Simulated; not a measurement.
# AlClF2: a trial structure relaxed, part 3 of 3

Where does this trial cell of AlClF2 go when cell and atoms are let free?

DFT PBE, scalar-relativistic, plane waves, PAW. Earlier steps stand in the parts before.

### 5 Relaxation on the finer mesh

The end of the coarse run is made exact in the group found at a tolerance of 0.06 Å and reduced to its primitive cell.

The input, input.yaml:

```yaml
crystal:
  lattice:
    - [3.8213292164, 0.0, 0.0]
    - [-1.9106646082, 3.3093681776, 0.0]
    - [0.0, 0.0, 10.1905692445]
  atoms:
    - { symbol: Al, position: [0.0, 0.0, 0.75] }
    - { symbol: Al, position: [0.0, 0.0, 0.25] }
    - { symbol: Cl, position: [0.6666666667, 0.3333333333, 0.25] }
    - { symbol: Cl, position: [0.3333333333, 0.6666666667, 0.75] }
    - { symbol: F, position: [0.6666666667, 0.3333333333, 0.8757043567] }
    - { symbol: F, position: [0.3333333333, 0.6666666667, 0.3757043567] }
    - { symbol: F, position: [0.6666666667, 0.3333333333, 0.6242956433] }
    - { symbol: F, position: [0.3333333333, 0.6666666667, 0.1242956433] }
basis:
  ecutwfc: 420
kpoints:
  mp_grid: { grid: [12, 12, 4] }
hamiltonian:
  xc: pbe
scf:
  occupations: { method: gaussian, width: 0.02 }
output:
  forces: true
  stress: true
  eigenvalues: true
relax:
  adjacent_minimum: "off"
  f_tol: 0.01
  max_steps: 80
  cell: { stress_tol: 0.05 }
```

Command:

```console
$ dft run input.yaml --threads 1 --pin off --max-ram 2560MiB --backend cpu --events-out ev --progress --plain --runs-dir out
```

Standard output:

```text
Warning: RAYON_NUM_THREADS=1 ignored (pool sized by the plan → 1); use --threads N
Engine: dft, aarch64-unknown-linux-gnu
Pseudopotentials: kind: paw
Pseudopotential: Al, paw, valence charge 3, recommended cutoff 420 eV (normal), Al.paw
Pseudopotential: Cl, paw, valence charge 7, recommended cutoff 420 eV (normal), Cl.paw
Pseudopotential: F, paw, valence charge 7, recommended cutoff 420 eV (normal), F.paw
Functional definition: PBE
  parameter kappa = 0.804
  parameter beta = 0.06672455060314922
  exchange = pbe_x(kappa = kappa, mu = beta*pi^2/3)
  correlation = pbe_c(beta = beta)
Crystal: 8 atoms, lattice volume = 128.872 Å³
Basis set: ecut = 420 eV, 2483 PW (Γ), exchange–correlation on 54×54×144 points (8 copies of the dense FFT grid, shifted against one another)
Bands: 32, of which v1, the nominal top of the filled ones, is band 24 counted from 1 (23 counted from 0)
Symmetry: 24 space group operations
Space group: P63/mmc (ITA 194), of the structure as read, at distance tolerance 5.1e-5 Å
k-points: 57 of 576
Non-local potential: Al, projectors of the file, l = 0: 2, l = 1: 2, l = 2: 1
Non-local potential: Cl, projectors of the file, l = 0: 2, l = 1: 2, l = 2: 2
Non-local potential: F, projectors of the file, l = 0: 2, l = 1: 2, l = 2: 1
PAW form: soft (Blöchl's): semilocal exchange-correlation on the pseudo side does not see the compensation charge
PAW one-centre angular grid: Al, 110 points (default); XC on 64 Gauss nodes
PAW one-centre angular grid: Cl, 110 points (default); XC on 64 Gauss nodes
PAW one-centre angular grid: F, 110 points (default); XC on 64 Gauss nodes
Initial density: superposition of atomic densities (neutral atoms: chi_scale 0, normalization atom), corrected by the library's trained network
Initial wavefunctions: pseudopotential atomic-orbital guess
Functional: x = pbe(κ = 0.804, μ = 0.2195149727645171), c = pbe(β = 0.06672455060314922)
SCF iter   1: F=—  HF=-6467.019201 eV  |F-HF|=—  |Δ(HF+E_count)|=         —  Δρ=3.52e-3  dr2=1.56e-2  ethr=1.77e-3  ⟨swp⟩=7.8  Hψ=9456  notcnv=0  defer=4
preconditioner: auto → Resta (q_TF=auto, 2.314 Å⁻¹)  ε∞=4.0  [insulator: Δε(μ)=1.791 eV  Ē_g=13.083 eV  σ=0.020 eV  W_gap=1.00  n_scr=36 (ndim 8)  ℏωp=22.7 eV  f_vac=0.171  D(μ)=0.00/eV (n_scr^D=0)  ε∞_Penn≈4.0]
SCF iter   2: F=—  HF=-6467.020804 eV  |F-HF|=—  |Δ(HF+E_count)|=   1.60e-3  Δρ=1.98e-3  dr2=4.67e-3  ethr=3.26e-5  ⟨swp⟩=2.1  Hψ=3518  notcnv=0  defer=214
SCF iter   3: F=—  HF=-6467.021185 eV  |F-HF|=—  |Δ(HF+E_count)|=   3.81e-4  Δρ=1.24e-3  dr2=1.60e-3  ethr=9.74e-6  ⟨swp⟩=2.1  Hψ=2589  notcnv=0  defer=214
SCF iter   4: F=—  HF=-6467.021517 eV  |F-HF|=—  |Δ(HF+E_count)|=   3.32e-4  Δρ=3.04e-4  dr2=1.45e-4  ethr=3.33e-6  ⟨swp⟩=2.9  Hψ=3077  notcnv=0  defer=214
SCF iter   5: F=—  HF=-6467.021602 eV  |F-HF|=—  |Δ(HF+E_count)|=   8.49e-5  Δρ=7.67e-5  dr2=8.53e-6  ethr=3.01e-7  ⟨swp⟩=2.4  Hψ=2528  notcnv=0  defer=214
SCF iter   6: F=—  HF=-6467.021314 eV  |F-HF|=—  |Δ(HF+E_count)|=   2.88e-4  Δρ=1.58e-5  dr2=4.64e-7  ethr=1.78e-8  ⟨swp⟩=2.0  Hψ=2640  notcnv=0  defer=214
SCF iter   7: F=-6467.021316 eV  HF=-6467.021316 eV  |F-HF|=7.51e-8  |Δ(HF+E_count)|=   1.30e-6  Δρ=3.66e-6  dr2=2.74e-8  ethr=2.08e-10  ⟨swp⟩=10.7  Hψ=9617  notcnv=0
SCF 1 converged in 7 iterations: F = -6467.021316 eV  dr2 = 2.74e-8
relax step   1: F+E_penalty+E_count = -6467.02131562 eV  Δ(F+E_penalty+E_count) = +0.000e0 eV  max|allowed force component| = 2.961e-3 eV/Å  Δτ_max = 0.0000 Å  P = +0.128 GPa  Ω = 128.872 Å³  (7 SCF iters, dr2 threshold 1.00e-7 eV, accepted)
Crystal: 8 atoms, lattice volume = 130.307 Å³
Basis set: ecut = 420 eV, 2567 PW (Γ), exchange–correlation on 54×54×144 points (8 copies of the dense FFT grid, shifted against one another)
Initial density: handed on by an earlier stage of this run
Initial wavefunctions: those handed on with the density
iter 1 solved again at ethr=1.10e-6 eV; its pass at ethr=3.10e-3 eV (dr2=5.29e-4 eV) is discarded
SCF iter   1: F=—  HF=-6467.019686 eV  |F-HF|=—  |Δ(HF+E_count)|=         —  Δρ=1.08e-3  dr2=5.42e-4  ethr=1.10e-6  ⟨swp⟩=2.8  Hψ=10872  notcnv=0
preconditioner: auto → Resta (q_TF=auto, 2.310 Å⁻¹)  ε∞=4.0  [insulator: Δε(μ)=1.772 eV  Ē_g=13.067 eV  σ=0.020 eV  W_gap=1.00  n_scr=36 (ndim 8)  ℏωp=22.5 eV  f_vac=0.182  D(μ)=0.00/eV (n_scr^D=0)  ε∞_Penn≈4.0]
SCF iter   2: F=—  HF=-6467.019817 eV  |F-HF|=—  |Δ(HF+E_count)|=   1.31e-4  Δρ=5.45e-4  dr2=1.68e-4  ethr=1.10e-6  ⟨swp⟩=2.0  Hψ=2906  notcnv=0
SCF iter   3: F=—  HF=-6467.019690 eV  |F-HF|=—  |Δ(HF+E_count)|=   1.27e-4  Δρ=3.03e-4  dr2=7.70e-5  ethr=3.50e-7  ⟨swp⟩=2.0  Hψ=3188  notcnv=0
SCF iter   4: F=—  HF=-6467.019701 eV  |F-HF|=—  |Δ(HF+E_count)|=   1.06e-5  Δρ=6.39e-5  dr2=6.31e-6  ethr=1.60e-7  ⟨swp⟩=2.0  Hψ=2508  notcnv=0
SCF iter   5: F=—  HF=-6467.019710 eV  |F-HF|=—  |Δ(HF+E_count)|=   9.17e-6  Δρ=1.35e-5  dr2=3.30e-7  ethr=1.31e-8  ⟨swp⟩=2.0  Hψ=2785  notcnv=0
SCF iter   6: F=-6467.019711 eV  HF=-6467.019711 eV  |F-HF|=3.05e-8  |Δ(HF+E_count)|=   7.56e-7  Δρ=2.83e-6  dr2=1.36e-8  ethr=5.98e-10  ⟨swp⟩=6.5  Hψ=7687  notcnv=0
SCF 2 converged in 6 iterations: F = -6467.019711 eV  dr2 = 1.36e-8
relax step   2: F+E_penalty+E_count = -6467.01971094 eV  Δ(F+E_penalty+E_count) = +1.605e-3 eV  max|allowed force component| = 4.700e-3 eV/Å  Δτ_max = 0.0146 Å  P = +0.030 GPa  Ω = 130.307 Å³  energy of the carried Pulay correction = -3.814e-3 eV  (6 SCF iters, dr2 threshold 2.87e-7 eV, accepted)
Crystal: 8 atoms, lattice volume = 131.228 Å³
Basis set: ecut = 420 eV, 2579 PW (Γ), exchange–correlation on 54×54×144 points (8 copies of the dense FFT grid, shifted against one another)
iter 1 solved again at ethr=4.23e-7 eV; its pass at ethr=3.10e-3 eV (dr2=2.03e-4 eV) is discarded
SCF iter   1: F=—  HF=-6467.017776 eV  |F-HF|=—  |Δ(HF+E_count)|=         —  Δρ=6.27e-4  dr2=2.10e-4  ethr=4.23e-7  ⟨swp⟩=2.1  Hψ=10581  notcnv=0
preconditioner: auto → Resta (q_TF=auto, 2.307 Å⁻¹)  ε∞=4.0  [insulator: Δε(μ)=1.782 eV  Ē_g=13.063 eV  σ=0.020 eV  W_gap=1.00  n_scr=36 (ndim 8)  ℏωp=22.5 eV  f_vac=0.186  D(μ)=0.00/eV (n_scr^D=0)  ε∞_Penn≈4.0]
SCF iter   2: F=—  HF=-6467.017840 eV  |F-HF|=—  |Δ(HF+E_count)|=   6.48e-5  Δρ=3.24e-4  dr2=7.09e-5  ethr=4.23e-7  ⟨swp⟩=2.0  Hψ=2796  notcnv=0
SCF iter   3: F=—  HF=-6467.017676 eV  |F-HF|=—  |Δ(HF+E_count)|=   1.65e-4  Δρ=2.05e-4  dr2=3.68e-5  ethr=1.48e-7  ⟨swp⟩=2.0  Hψ=3185  notcnv=0
SCF iter   4: F=—  HF=-6467.017678 eV  |F-HF|=—  |Δ(HF+E_count)|=   1.88e-6  Δρ=4.25e-5  dr2=2.84e-6  ethr=7.67e-8  ⟨swp⟩=2.0  Hψ=2508  notcnv=0
SCF iter   5: F=—  HF=-6467.017681 eV  |F-HF|=—  |Δ(HF+E_count)|=   3.77e-6  Δρ=8.93e-6  dr2=1.46e-7  ethr=5.91e-9  ⟨swp⟩=2.0  Hψ=2785  notcnv=0
SCF iter   6: F=-6467.017682 eV  HF=-6467.017682 eV  |F-HF|=1.60e-8  |Δ(HF+E_count)|=   3.37e-7  Δρ=1.90e-6  dr2=5.83e-9  ethr=1.54e-10  ⟨swp⟩=6.4  Hψ=7666  notcnv=0
SCF 3 converged in 6 iterations: F = -6467.017682 eV  dr2 = 5.83e-9
relax step   3: F+E_penalty+E_count = -6467.01768177 eV  Δ(F+E_penalty+E_count) = +2.029e-3 eV  max|allowed force component| = 8.151e-3 eV/Å  Δτ_max = 0.0075 Å  P = -0.039 GPa  Ω = 131.228 Å³  energy of the carried Pulay correction = -6.264e-3 eV  (6 SCF iters, dr2 threshold 7.38e-8 eV, accepted)
[... from here on, the SCF cycles and remarks between the steps are left out ...]
relax step   4: F+E_penalty+E_count = -6467.01775370 eV  Δ(F+E_penalty+E_count) = -7.193e-5 eV  max|allowed force component| = 3.107e-3 eV/Å  Δτ_max = 0.0012 Å  P = -0.003 GPa  Ω = 131.207 Å³  energy of the carried Pulay correction = -6.208e-3 eV  (5 SCF iters, dr2 threshold 8.50e-9 eV, accepted)
relax step   5: F+E_penalty+E_count = -6467.02564296 eV  Δ(F+E_penalty+E_count) = -7.889e-3 eV  max|allowed force component| = 2.832e-3 eV/Å  Δτ_max = 0.0000 Å  P = +0.113 GPa  Ω = 131.207 Å³  stress off target by 2.34e-1 GPa  SCF on the basis re-selected at this cell (its energy is not comparable with the rows above)  (6 SCF iters)
relax step   6: F+E_penalty+E_count = -6467.02373895 eV  Δ(F+E_penalty+E_count) = +1.904e-3 eV  max|allowed force component| = 7.309e-4 eV/Å  Δτ_max = 0.0100 Å  P = +0.053 GPa  Ω = 132.328 Å³  energy of the carried Pulay correction = -3.011e-3 eV  (6 SCF iters, dr2 threshold 1.36e-7 eV, accepted)
relax step   7: F+E_penalty+E_count = -6467.02128089 eV  Δ(F+E_penalty+E_count) = +2.458e-3 eV  max|allowed force component| = 9.133e-4 eV/Å  Δτ_max = 0.0090 Å  P = +0.007 GPa  Ω = 133.299 Å³  energy of the carried Pulay correction = -5.759e-3 eV  (6 SCF iters, dr2 threshold 2.27e-8 eV, accepted)
relax step   8: F+E_penalty+E_count = -6467.02778862 eV  Δ(F+E_penalty+E_count) = -6.508e-3 eV  max|allowed force component| = 7.325e-4 eV/Å  Δτ_max = 0.0000 Å  P = +0.051 GPa  Ω = 133.299 Å³  stress off target by 1.28e-1 GPa  SCF on the basis re-selected at this cell (its energy is not comparable with the rows above)  (6 SCF iters)
relax step   9: F+E_penalty+E_count = -6467.02527954 eV  Δ(F+E_penalty+E_count) = +2.509e-3 eV  max|allowed force component| = 1.016e-3 eV/Å  Δτ_max = 0.0103 Å  P = +0.013 GPa  Ω = 134.439 Å³  energy of the carried Pulay correction = -3.042e-3 eV  (6 SCF iters, dr2 threshold 4.08e-8 eV, accepted)
relax step  10: F+E_penalty+E_count = -6467.02443567 eV  Δ(F+E_penalty+E_count) = +8.439e-4 eV  max|allowed force component| = 1.462e-4 eV/Å  Δτ_max = 0.0027 Å  P = -0.000 GPa  Ω = 134.750 Å³  energy of the carried Pulay correction = -3.912e-3 eV  (7 SCF iters, accepted)
relax step  11: F+E_penalty+E_count = -6467.02865081 eV  Δ(F+E_penalty+E_count) = -4.215e-3 eV  max|allowed force component| = 4.738e-6 eV/Å  Δτ_max = 0.0000 Å  P = +0.020 GPa  Ω = 134.750 Å³  stress off target by 7.28e-2 GPa  SCF on the basis re-selected at this cell (its energy is not comparable with the rows above)  (6 SCF iters)
relax step  12: F+E_penalty+E_count = -6467.02721009 eV  Δ(F+E_penalty+E_count) = +1.441e-3 eV  max|allowed force component| = 6.156e-4 eV/Å  Δτ_max = 0.0056 Å  P = +0.004 GPa  Ω = 135.378 Å³  energy of the carried Pulay correction = -1.633e-3 eV  (6 SCF iters, dr2 threshold 1.33e-8 eV, accepted)
relax step  13: F+E_penalty+E_count = -6467.02637877 eV  Δ(F+E_penalty+E_count) = +8.313e-4 eV  max|allowed force component| = 7.841e-4 eV/Å  Δτ_max = 0.0030 Å  P = +0.001 GPa  Ω = 135.697 Å³  energy of the carried Pulay correction = -2.488e-3 eV  (7 SCF iters, accepted)
iter 1 solved again at ethr=1.76e-6 eV; its pass at ethr=3.10e-3 eV (dr2=8.43e-4 eV) is discarded
SCF iter   1: F=—  HF=-6467.029493 eV  |F-HF|=—  |Δ(HF+E_count)|=         —  Δρ=7.78e-5  dr2=1.24e-6  ethr=1.76e-6  ⟨swp⟩=3.3  Hψ=14652  notcnv=0
eigensolver tolerance schedule: the retry pair's looser diagonalisation over-reported the residual by 677.79 of it (diagonalisation noise at 0.62 of the residual, at the tolerance the schedule requests for it); recorded, not acted on — ethr = c·dr2/N_el stays at c = 1.0e-1
preconditioner: auto → Resta (q_TF=auto, 2.294 Å⁻¹)  ε∞=3.9  [insulator: Δε(μ)=1.809 eV  Ē_g=13.051 eV  σ=0.020 eV  W_gap=1.00  n_scr=36 (ndim 8)  ℏωp=22.1 eV  f_vac=0.210  D(μ)=0.00/eV (n_scr^D=0)  ε∞_Penn≈3.9]
SCF iter   2: F=—  HF=-6467.028976 eV  |F-HF|=—  |Δ(HF+E_count)|=   5.18e-4  Δρ=3.57e-5  dr2=6.06e-7  ethr=2.59e-9  ⟨swp⟩=2.6  Hψ=3329  notcnv=0
SCF iter   3: F=—  HF=-6467.028978 eV  |F-HF|=—  |Δ(HF+E_count)|=   2.37e-6  Δρ=1.92e-5  dr2=6.64e-8  ethr=1.26e-9  ⟨swp⟩=2.0  Hψ=2478  notcnv=0
SCF iter   4: F=—  HF=-6467.028979 eV  |F-HF|=—  |Δ(HF+E_count)|=   8.18e-7  Δρ=1.49e-6  dr2=2.13e-9  ethr=1.38e-10  ⟨swp⟩=2.0  Hψ=3192  notcnv=0
SCF iter   5: F=—  HF=-6467.028979 eV  |F-HF|=—  |Δ(HF+E_count)|=  3.82e-11  Δρ=3.86e-7  dr2=1.19e-10  ethr=4.44e-12  ⟨swp⟩=2.3  Hψ=2671  notcnv=0
SCF iter   6: F=-6467.028979 eV  HF=-6467.028979 eV  |F-HF|=9.09e-13  |Δ(HF+E_count)|=  1.36e-10  Δρ=5.94e-8  dr2=4.37e-12  ethr=1.00e-12  ⟨swp⟩=4.9  Hψ=6124  notcnv=0
SCF 14 converged in 6 iterations: F = -6467.028979 eV  dr2 = 4.37e-12
relax step  14: F+E_penalty+E_count = -6467.02897900 eV  Δ(F+E_penalty+E_count) = -2.600e-3 eV  max|allowed force component| = 6.617e-4 eV/Å  Δτ_max = 0.0000 Å  P = +0.013 GPa  Ω = 135.697 Å³  stress off target by 4.92e-2 GPa  SCF on the basis re-selected at this cell (its energy is not comparable with the rows above)  (6 SCF iters)
basis re-selected at this cell: Δ(F+E_penalty+E_count) = -2.600e-3 eV, ΔP = +0.012 GPa vs the last step (what re-selecting the basis moved, of the pressure what is left beyond the Pulay correction that the steps carried, after the strain that the cell walked since its last selection, with what the two solves' SCF thresholds leave and, on support functions, any second-order correction that the steps lacked; it is no measure of the basis error at this ecutwfc). This SCF's stress stands 4.92e-2 GPa from its target on what of the cell is left free (relax.cell.stress_tol is 5.00e-2 GPa) and its largest allowed force component is 6.62e-4 eV/Å (relax.f_tol is 1.00e-2 eV/Å): within both
SCF converged after 6 iterations
Free energy (F): -6467.028979 eV
Harris-Foulkes:  -6467.028979 eV  (|F-HF|=9.09e-13)
Internal energy: -6467.028979 eV  (E = F + TS)
E sigma→0 (E₀):  -6467.028979 eV
Fermi energy:    2.414076 eV
--- Per-component energies (eV) ---
  E_band       = -239.336815
  E_kinetic    = 1195.424378
  E_local      = -3594.032724  (includes V_loc(G=0)·N_el)
  E_nonlocal   = 367.013227
  E_hartree    = 1382.688532
  E_xc         = -612.881676
  E_vxc        = -711.437042  (∫ρ·V_xc dr)
  E_paw        = -3052.036582  (= ΣΔE_a)
  E_vpaw       = -261.690188  (= ΣTr[D̂ρ^β])
  E_aug_tail   = 0.008354  (compensation charges beyond the density's cutoff)
  E_ewald      = -2153.212487
  E_smearing   = -0.000000  (= −TS)
  E_closure    = 0.000000  (closes the sum)
  Σ components = -6467.028979   (vs F -6467.028979, Δ=0.00e0)
--- Forces (eV/Å), atoms counted from 1 ---
  atom   1  Al    -0.00000000     0.00000000     0.00000000
  atom   2  Al    -0.00000000    -0.00000000    -0.00000000
  atom   3  Cl     0.00000000    -0.00000000    -0.00000000
  atom   4  Cl    -0.00000000     0.00000000     0.00000000
  atom   5  F      0.00000000    -0.00000000     0.00066166
  atom   6  F     -0.00000000     0.00000000     0.00066166
  atom   7  F      0.00000000    -0.00000000    -0.00066166
  atom   8  F     -0.00000000     0.00000000    -0.00066166
  max |Σ_I F_I| component: 9.25e-17 eV/Å
--- Stress (GPa, compression-positive) ---
       -0.004957       0.000000      -0.000000
        0.000000      -0.004957       0.000000
       -0.000000       0.000000       0.049164
  P = ⅓ Tr σ = 0.0131 GPa (0.131 kbar)
--- Band table (eV; the first three rows and the last of 57) ---
  k-point 0: bands = ["-18.8317", "-18.8005", "-18.2557", "-18.2203", "-14.3001", "-14.2979", "-3.2150", "-3.2150", "-3.2083", "-3.2083", "-1.6973", "-1.6763", "-0.6947", "-0.4122", "-0.2134", "-0.2134", "-0.1924", "-0.1924", "0.1725", "0.1725", "0.2166", "0.2166", "0.8291", "1.3311", "3.3185", "3.6757", "7.7661", "8.3076", "8.3076", "8.3392", "8.3392", "8.7300"]
  k-point 1: bands = ["-18.8273", "-18.8053", "-18.2502", "-18.2252", "-14.2998", "-14.2982", "-3.2140", "-3.2140", "-3.2093", "-3.2093", "-1.6949", "-1.6800", "-0.6589", "-0.4612", "-0.2104", "-0.2104", "-0.1957", "-0.1957", "0.1797", "0.1797", "0.2107", "0.2107", "0.9065", "1.2578", "3.3755", "3.6269", "7.8578", "8.3122", "8.3122", "8.3346", "8.3346", "8.4736"]
  k-point 2: bands = ["-18.8166", "-18.8166", "-18.2375", "-18.2375", "-14.2990", "-14.2990", "-3.2116", "-3.2116", "-3.2116", "-3.2116", "-1.6882", "-1.6882", "-0.5668", "-0.5668", "-0.2034", "-0.2034", "-0.2034", "-0.2034", "0.1954", "0.1954", "0.1954", "0.1954", "1.0833", "1.0833", "3.5051", "3.5051", "8.1128", "8.1128", "8.3233", "8.3233", "8.3233", "8.3233"]
  k-point 56: bands = ["-18.5264", "-18.5264", "-18.1801", "-18.1801", "-14.3878", "-14.3878", "-5.7947", "-5.7947", "-4.1677", "-4.1677", "-2.3912", "-2.3912", "-0.5488", "-0.5488", "-0.0875", "-0.0875", "0.3893", "0.3893", "1.0186", "1.0186", "1.0752", "1.0752", "1.5077", "1.5077", "5.7110", "5.7110", "7.4588", "7.4588", "10.2262", "10.2262", "11.1924", "11.1924"]
--- Relaxed structure (10 steps of the walk, 10 accepted, 4 SCFs on fresh bases) ---
  F+E_penalty+E_count = -6467.02897900 eV   max|allowed force component| = 6.617e-4 eV/Å   (the final SCF, on the basis selected at the relaxed cell)
  cell:  # Å, volume = 135.6970 Å³
    - [3.820986809551846, 5.925166631809227e-33, -1.6998700997714059e-34]
    - [-1.910493404775923, 3.309071644597151, 3.249179424979057e-18]
    - [-4.533146184866853e-34, 1.0005229439879319e-17, 10.732196932392965]
  atoms:
    - { symbol: Al, position: [-4.4296388720906425e-33, -1.232595164407831e-32, 0.7499999999999999] }
    - { symbol: Al, position: [4.3814906234809616e-33, 1.665929401894959e-32, 0.24999999999999997] }
    - { symbol: Cl, position: [0.6666666666666665, 0.33333333333333326, 0.24999999999999997] }
    - { symbol: Cl, position: [0.33333333333333326, 0.6666666666666665, 0.7499999999999999] }
    - { symbol: F, position: [0.6666666666666665, 0.33333333333333326, 0.8694299433431265] }
    - { symbol: F, position: [0.33333333333333326, 0.6666666666666665, 0.3694299433431266] }
    - { symbol: F, position: [0.6666666666666665, 0.33333333333333326, 0.6305700566568733] }
    - { symbol: F, position: [0.33333333333333326, 0.6666666666666665, 0.13057005665687327] }
```

It took 2.6 min on 1 thread of Arm Neoverse V2, shared host; peak memory 0.48 GiB.

The steps of the relaxation:

| step | E - E(step 1) (eV/cell) | largest force component (eV/Å) | pressure (GPa) | volume (Å³) |
| --- | --- | --- | --- | --- |
| 1 | 0.0000 | 0.0030 | 0.13 | 128.87 |
| 2 | 0.0016 | 0.0047 | 0.03 | 130.31 |
| 3 | 0.0036 | 0.0082 | -0.04 | 131.23 |
| 4 | 0.0036 | 0.0031 | 0.00 | 131.21 |
| 5 | -0.0043 | 0.0028 | 0.11 | 131.21 |
| 6 | -0.0024 | 0.0007 | 0.05 | 132.33 |
| 7 | 0.0000 | 0.0009 | 0.01 | 133.30 |
| 8 | -0.0065 | 0.0007 | 0.05 | 133.30 |
| 9 | -0.0040 | 0.0010 | 0.01 | 134.44 |
| 10 | -0.0031 | 0.0001 | 0.00 | 134.75 |
| 11 | -0.0073 | 0.0000 | 0.02 | 134.75 |
| 12 | -0.0059 | 0.0006 | 0.00 | 135.38 |
| 13 | -0.0051 | 0.0008 | 0.00 | 135.70 |
| 14 | -0.0077 | 0.0007 | 0.01 | 135.70 |

Step 1 is the start. Steps 5, 8, 11, 14 each repeat the geometry before them on a plane-wave basis chosen anew, so the energy can jump there without any move. The walk judges its steps with a correction for the finite basis (Pulay term) that this column leaves out, so accepted steps can climb here and lower ones be refused.

|  | before | after | change |
| --- | --- | --- | --- |
| a (Å) | 3.821 | 3.821 | 0.0 % |
| b (Å) | 3.821 | 3.821 | 0.0 % |
| c (Å) | 10.191 | 10.732 | +5.3 % |
| volume (Å³/atom) | 16.11 | 16.96 | +5.3 % |
| shortest distance (Å) | 2.206 | 2.206 | 0.0 % |
| space group (0.01 Å) | P6_3/mmc | P6_3/mmc | same |

Forces and stress were held to the start's 24 operations: a distortion of lower symmetry was not tested.

### 6 Results

The summary covers parts 1 to 3. Changes of volume or cell count from the first structure of part 1.

```
                                                              quantity                                                                        value
                                symmetry at the end (tolerance 0.02 Å)                                               space group P6_3/mmc (No. 194)
                                                     conventional cell  a = 3.821 Å, b = 3.821 Å, c = 10.732 Å, α = 90.00°, β = 90.00°, γ = 120.00°
                                                                volume                                                                16.96 Å³/atom
energy over the elements (uncorrected; H, N, O, F and Cl as molecules)                                                                -1.34 eV/atom
                                                       gap on the mesh                                                                      1.81 eV
```

In words: The space group P6_3/mmc (No. 194) is kept, and the volume per atom grows by 4.5 % from the first guess. It lies below the elements, which doesn't yet make it stable: competing phases were not computed in this session. No finished test with a distortion of lower symmetry is shown, so the end may be a saddle point. Layers here are held mostly by dispersion, which this level lacks, so their spacing and the stiffness across them are unreliable there. Other magnetic orders were not searched.
